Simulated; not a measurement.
# MnPt2: equation of state with r2SCAN

Crystal: MnPt2.

```
Pt Mn
1.0
     2.85840    0.00000    0.00000
    -1.42920    2.47545    0.00000
     0.00000    0.00000    6.53250
Pt Mn
2 1
Direct
  0.66667 0.33333 0.31621
  0.33333 0.66667 0.68379
  0.00000 0.00000 0.00000
```

The cell comes from a database or a generator and needn't be the stable form of this composition.

| Quantity | Value |
| --- | --- |
| Program | unnamed code |
| Task | equation of state |
| Functional | r2SCAN |
| Potentials or basis | all-electron LAPW, scalar-relativistic |
| Basis error allowed | 0.002 eV/atom |
| k mesh | 11 × 11 × 4 |
| Occupations | fermi-dirac, width 0.05 eV |
| Spin | collinear spin, ferromagnetic start |
| Starting moments | [0.0, 0.0, 4.0] μB |

```yaml
Equilibrium_volume: 15.23 Å³/atom
Bulk_modulus_at_fixed_shape_and_positions: 204 GPa
Pressure_derivative_of_the_bulk_modulus: 5.2
```

Energy against volume, from the lowest point:
```tsv
volume (Å³/atom)	energy (meV/atom)
14.483	25.18
14.791	7.85
15.099	0.00
15.408	0.54
15.716	8.49
16.024	22.97
16.332	43.20
```


Caveat: the cell was scaled at fixed shape and fractional positions, which overstates the stiffness of a crystal with free parameters, most of all of layers and chains. The run has no spin-orbit coupling, so splittings on Pt are missing.

A run of the r2SCAN equation of state behind this (3 atoms in its input) took 6.1 min (wall time) on 4 threads of Arm Neoverse V1. The host was shared with other jobs. The program was a development build.
